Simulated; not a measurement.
# CrSBr: levels of theory, part 2 of 2

Aim: for CrSBr, compare levels of theory; the runs are relaxing the atoms and single point.

DFT PBE+D3(BJ), scalar-relativistic, plane waves, PAW, and further levels as typed in the inputs.

### 3 Single point: LDA

It takes the final geometry of step 2.

Contents of input.yaml:

```yaml
crystal:
  lattice:
    - [3.5, 0.0, 0.0]
    - [0.0, 4.75, 0.0]
    - [0.0, 0.0, 7.94]
  atoms:
    - { symbol: Cr, position: [0.5, 0.0, 0.8730380868], spin: 3.0 }
    - { symbol: Cr, position: [0.0, 0.5, 0.1269619132], spin: 3.0 }
    - { symbol: S, position: [0.5, 0.5, 0.9254726823] }
    - { symbol: S, position: [0.0, 0.0, 0.0745273177] }
    - { symbol: Br, position: [0.0, 0.0, 0.648133622] }
    - { symbol: Br, position: [0.5, 0.5, 0.351866378] }
magnetization:
  spin_polarized: true
scf:
  occupations: { method: fermi_dirac, width: 0.05 }
  n_extra_bands: 10
output:
  eigenvalues: true
  populations: true
  eigenstates:
    nscf_kmesh: { grid: [10, 8, 2] }
    top_band: c60
    exchange_couplings: { magnetic: [{ species: Cr }] }
kpoints:
  mp_grid: { grid: [8, 6, 4] }
hamiltonian:
  xc: lda
```

On the command line:

```
> dft run input.yaml --threads 8 --pin off --max-ram 24576MiB --backend cpu --events-out ev --progress --plain --runs-dir out
```

The program printed (excerpt; [...] marks lines left out):

```text
Warning: RAYON_NUM_THREADS=8 ignored (pool sized by the plan → 8); use --threads N
scf.n_extra_bands = 10 over 27 filled bands (N_el = 54.0): the run solves 37 bands
[...]
Pseudopotentials: kind: paw
Pseudopotential: Cr, paw, valence charge 14, recommended cutoff 420 eV (normal), Cr.paw
Pseudopotential: S, paw, valence charge 6, recommended cutoff 420 eV (normal), S.paw
Pseudopotential: Br, paw, valence charge 7, recommended cutoff 420 eV (normal), Br.paw
Functional definition: SPW92
[...]
Crystal: 6 atoms, lattice volume = 132.002 Å³
Basis set: ecut = 420 eV, 2579 PW (Γ)
Bands: 37, of which v1, the nominal top of the filled ones, is band 27 counted from 1 (26 counted from 0)
Symmetry: 8 space group operations
Space group: Pmmn (ITA 59), of the structure as read, at distance tolerance 5.1e-5 Å
Magnetic group: BNS 59.405 (UNI 503), of the structure as read, at distance tolerance 5.1e-5 Å
k-points: 60 of 192
[...]
SCF converged after 15 iterations
Magnetization: 6.0000 μB (30.0000 up, 24.0000 down)
Absolute magnetization: 6.5055 μB (∫|ρ↑−ρ↓|, with the PAW one-centre terms)
Spin contamination: 0.1173 ħ² per cell (⟨S²⟩ above its minimum at these occupations)
Per-site moments (μB) at R_I (Å): [(2.658544483854488, 0.9780633708984048), (2.6585444838544876, 0.9780633708984042), (-0.07940314990300452, 0.9780633708984042), (-0.07940314990300461, 0.9780633708984048), (0.02037959494907078, 1.0313632273503601), (0.02037959494907048, 1.0313632273503603)]
Free energy (F): -13776.642515 eV
[...]
E sigma→0 (E₀):  -13776.640919 eV
Entropy (-TS):   -0.003191 eV (-0.532 meV/atom)
Fermi energy:    6.364861 eV
[...]
--- Band table (eV; the first three rows and the last of 120) ---
[...]
--- Löwdin populations: 6 sites ---
  site symbol       q [e]    m [muB]
     0     Cr     13.3663     3.0286
     1     Cr     13.3663     3.0286
     2      S      6.2873    -0.1245
     3      S      6.2873    -0.1245
     4     Br      7.1861     0.0527
     5     Br      7.1861     0.0527
  spilling = 0.005938 (of n_electrons = 54.000000)
```

It took 64 s on 8 threads of AMD EPYC 7R43 (Zen 3), shared host; peak memory 1.7 GiB.

Per atom:

```csv
atom,moment in the atom's sphere (μB),Löwdin electrons
Cr1,2.66,13.37
Cr2,2.66,13.37
S3,-0.08,6.29
S4,-0.08,6.29
Br5,0.02,7.19
Br6,0.02,7.19
```

The Löwdin counts miss 0.32 of the 54 electrons, which the atomic orbitals do not span, so they are no charges.

### 4 Single point: PBE

It takes the final geometry of step 2.

Changes to input.yaml since step 3:

```diff
@@ -27,2 +27,2 @@
 hamiltonian:
-  xc: lda
+  xc: pbe
```

On the command line:

```
> dft run input.yaml --threads 8 --pin off --max-ram 24576MiB --backend cpu --events-out ev --progress --plain --runs-dir out
```

The program printed (excerpt; [...] marks lines left out):

```text
Warning: RAYON_NUM_THREADS=8 ignored (pool sized by the plan → 8); use --threads N
scf.n_extra_bands = 10 over 27 filled bands (N_el = 54.0): the run solves 37 bands
[...]
[... 5 set-up lines as earlier in the session ...]
[...]
Crystal: 6 atoms, lattice volume = 132.002 Å³
Basis set: ecut = 420 eV, 2579 PW (Γ)
Bands: 37, of which v1, the nominal top of the filled ones, is band 27 counted from 1 (26 counted from 0)
[... 2 set-up lines as earlier in the session ...]
Magnetic group: BNS 59.405 (UNI 503), of the structure as read, at distance tolerance 5.1e-5 Å
k-points: 60 of 192
[...]
SCF converged after 15 iterations
Magnetization: 6.0000 μB (30.0000 up, 24.0000 down)
Absolute magnetization: 6.5845 μB (∫|ρ↑−ρ↓|, with the PAW one-centre terms)
Spin contamination: 0.1110 ħ² per cell (⟨S²⟩ above its minimum at these occupations)
Per-site moments (μB) at R_I (Å): [(2.6807484854730164, 0.9780633708984048), (2.680748485473017, 0.9780633708984042), (-0.08762680127751034, 0.9780633708984042), (-0.08762680127751037, 0.9780633708984048), (0.014338328200945704, 1.0313632273503601), (0.014338328200945338, 1.0313632273503603)]
Free energy (F): -14130.527167 eV
[...]
E sigma→0 (E₀):  -14130.526839 eV
Entropy (-TS):   -0.000656 eV (-0.109 meV/atom)
Fermi energy:    6.644555 eV
[...]
--- Band table (eV; the first three rows and the last of 120) ---
[...]
--- Löwdin populations: 6 sites ---
  site symbol       q [e]    m [muB]
     0     Cr     13.3084     3.0447
     1     Cr     13.3084     3.0447
     2      S      6.3295    -0.1331
     3      S      6.3295    -0.1331
     4     Br      7.2035     0.0430
     5     Br      7.2035     0.0430
  spilling = 0.005873 (of n_electrons = 54.000000)
```

Run time: 81 s. Hardware: 8 threads of AMD EPYC 7R43 (Zen 3), shared host; peak memory 1.9 GiB.

Site by site:

| atom | moment in the atom's sphere (μB) | Löwdin electrons |
| --- | --- | --- |
| Cr1 | 2.68 | 13.31 |
| Cr2 | 2.68 | 13.31 |
| S3 | -0.09 | 6.33 |
| S4 | -0.09 | 6.33 |
| Br5 | 0.01 | 7.20 |
| Br6 | 0.01 | 7.20 |

The Löwdin counts miss 0.32 of the 54 electrons, which the atomic orbitals do not span, so they are no charges.

### 5 Single point: r2SCAN

It takes the final geometry of step 2.

Changes to input.yaml since step 4:

```diff
@@ -24,2 +24,6 @@
     exchange_couplings: { magnetic: [{ species: Cr }] }
+  write_density: true
+  write_potential: true
+  elf: true
+  volumetric_format: npy
 kpoints:
@@ -27,2 +31,2 @@
 hamiltonian:
-  xc: pbe
+  xc: r2scan
```

On the command line:

```
> dft run input.yaml --threads 8 --pin off --max-ram 24576MiB --backend cpu --events-out ev --progress --plain --runs-dir out
```

The program printed (excerpt; [...] marks lines left out):

```text
Warning: RAYON_NUM_THREADS=8 ignored (pool sized by the plan → 8); use --threads N
scf.n_extra_bands = 10 over 27 filled bands (N_el = 54.0): the run solves 37 bands
[...]
[... 1 set-up line as earlier in the session ...]
Pseudopotential: Cr, paw, valence charge 14, recommended cutoff 500 eV (meta_gga), Cr.paw
Pseudopotential: S, paw, valence charge 6, recommended cutoff 500 eV (meta_gga), S.paw
Pseudopotential: Br, paw, valence charge 7, recommended cutoff 500 eV (meta_gga), Br.paw
Functional definition: r2SCAN
[...]
Crystal: 6 atoms, lattice volume = 132.002 Å³
Basis set: ecut = 500 eV, 3373 PW (Γ), exchange–correlation on 108×144×240 points (64 copies of the dense FFT grid, shifted against one another)
Bands: 37, of which v1, the nominal top of the filled ones, is band 27 counted from 1 (26 counted from 0)
[... 2 set-up lines as earlier in the session ...]
[...]
SCF converged after 20 iterations
Magnetization: 6.0000 μB (30.0000 up, 24.0000 down)
Absolute magnetization: 6.7406 μB (∫|ρ↑−ρ↓|, with the PAW one-centre terms)
Spin contamination: 0.1253 ħ² per cell (⟨S²⟩ above its minimum at these occupations)
Per-site moments (μB) at R_I (Å): [(2.7635282977377478, 0.9780633708984048), (2.763528297737748, 0.9780633708984042), (-0.10609973446694686, 0.9780633708984042), (-0.106099734466947, 0.9780633708984048), (0.0010397997211746327, 1.0313632273503601), (0.001039799721174285, 1.0313632273503603)]
Free energy (F): -14169.206302 eV
[...]
E sigma→0 (E₀):  -14169.206299 eV
Entropy (-TS):   -0.000006 eV (-0.001 meV/atom)
Fermi energy:    6.343047 eV
[...]
--- Band table (eV; the first three rows and the last of 120) ---
[...]
--- Löwdin populations: 6 sites ---
  site symbol       q [e]    m [muB]
     0     Cr     13.1953     3.0877
     1     Cr     13.1953     3.0877
     2      S      6.3985    -0.1584
     3      S      6.3985    -0.1584
     4     Br      7.2431     0.0211
     5     Br      7.2431     0.0211
  spilling = 0.006043 (of n_electrons = 54.000000)
```

Run time: 2 min. Hardware: 8 threads of AMD EPYC 7R43 (Zen 3), shared host; peak memory 2.9 GiB.

Site by site:

```
atom  moment in the atom's sphere (μB)  Löwdin electrons
 Cr1                              2.76             13.20
 Cr2                              2.76             13.20
  S3                             -0.11              6.40
  S4                             -0.11              6.40
 Br5                              0.00              7.24
 Br6                              0.00              7.24
```

The Löwdin counts miss 0.33 of the 54 electrons, which the atomic orbitals do not span, so they are no charges.

Density in a lattice plane of the grid's cell (edges 3.50 and 7.94 Å, at 0.000 of the third edge), which holds Cr and S and Br.

Ten even steps from '0' (0.01 e/Å³) to '9' (19.19 e/Å³):
```
0000010000
0000494000
0001595100
0000121000
0000000000
0000000000
0000000000
0000000000
0000000000
0000000000
0000000000
0000000000
0000000000
0000000000
0000000000
0000000000
0000000000
0000000000
0000000000
0000000000
```
Columns run along the first of these edges and rows up along the second, over one cell in 10 and 20 even steps from the bottom left corner. Atoms in the plane (fractional): Cr at (0.50, 0.87), S at (0.00, 0.07), Br at (0.00, 0.65).

ELF in the same plane.

Ten even steps from '0' (0.00) to '9' (0.94):
```
8851363158
3314898413
1114898411
6631474136
8984111489
1598313895
0078404870
1488303884
9986101689
8873000378
5420000024
0000000000
0000000000
1000000000
6630000036
9874000478
8886202688
0488303884
0498414894
7996111699
```
Columns run along the first of these edges and rows up along the second, over one cell in 10 and 20 even steps from the bottom left corner. Atoms in the plane (fractional): Cr at (0.50, 0.87), S at (0.00, 0.07), Br at (0.00, 0.65).

Both are smooth fields of the valence electrons: close to the nuclei they are not physical.

Spin density (up less down) in a lattice plane of the grid's cell (edges 3.50 and 7.94 Å, at 0.000 of the third edge), which holds Cr and S and Br.

Values in e/Å³, 12 rows by 6 columns:
```
-0.01  0.05  0.30  2.57  0.30  0.05
 0.00  0.04  0.37  2.83  0.37  0.04
-0.03  0.00  0.03  0.15  0.03  0.00
 0.00 -0.01  0.00  0.01  0.00 -0.01
-0.01 -0.01  0.00  0.00  0.00 -0.01
 0.00  0.00  0.00  0.00  0.00  0.00
 0.00  0.00  0.00  0.00  0.00  0.00
 0.00  0.00  0.00  0.00  0.00  0.00
 0.00  0.00  0.00  0.00  0.00  0.00
-0.02 -0.03 -0.01  0.00 -0.01 -0.03
 0.01 -0.05 -0.01  0.01 -0.01 -0.05
-0.04  0.01  0.05  0.14  0.05  0.01
```
Columns run along the first of these edges and rows up along the second, over one cell in 6 and 12 even steps from the bottom left corner. Atoms in the plane (fractional): Cr at (0.50, 0.87), S at (0.00, 0.07), Br at (0.00, 0.65).

Maxima of ELF outside the ion cores: 0.92 beside S, off the lines to its neighbours, 0.8 Å from S; 0.92 beside Br, off the lines to its neighbours, 0.9 Å from Br; 0.90 on the S–Cr line, 0.8 Å from S.

### 6 Summary of results

What follows sums up all 2 parts.

```
step       level  volume (Å³/atom)  pressure (GPa)  energy (eV)  gap on the mesh (eV)  moment (μB/cell)  largest site moment (μB)  gap less the measured one (eV)   time
   2  PBE+D3(BJ)             22.00            -0.7   -14132.677                  0.31              6.00                      2.68                           -0.89   30 s
   3         LDA             22.00             n/a   -13776.641                  0.00              6.00                      2.66                           -1.20   64 s
   4         PBE             22.00             n/a   -14130.527                  0.31              6.00                      2.68                           -0.89   81 s
   5      r2SCAN             22.00             n/a   -14169.206                  0.89              6.00                      2.76                           -0.31  2 min
```

Totals of different systems or levels have different zeros; only balanced differences at one level mean anything.

What this shows: The measured gap used in the table is 1.2 eV (direct; 300 K; “Optical markers of magnetic phase transition in CrSBr”, 2023, arxiv:2303.17926); excitons, temperature and zero-point motion are not in these runs. Other magnetic orders or occupations could lie lower; they were not searched in full. Near these geometries the D3 coefficients change with coordination, as the log warns; steps in energy, slope or pressure can stem from that. 

The gaps are Kohn-Sham values of a semilocal functional, not quasiparticle or optical gaps. Such gaps usually fall short of the measured ones.
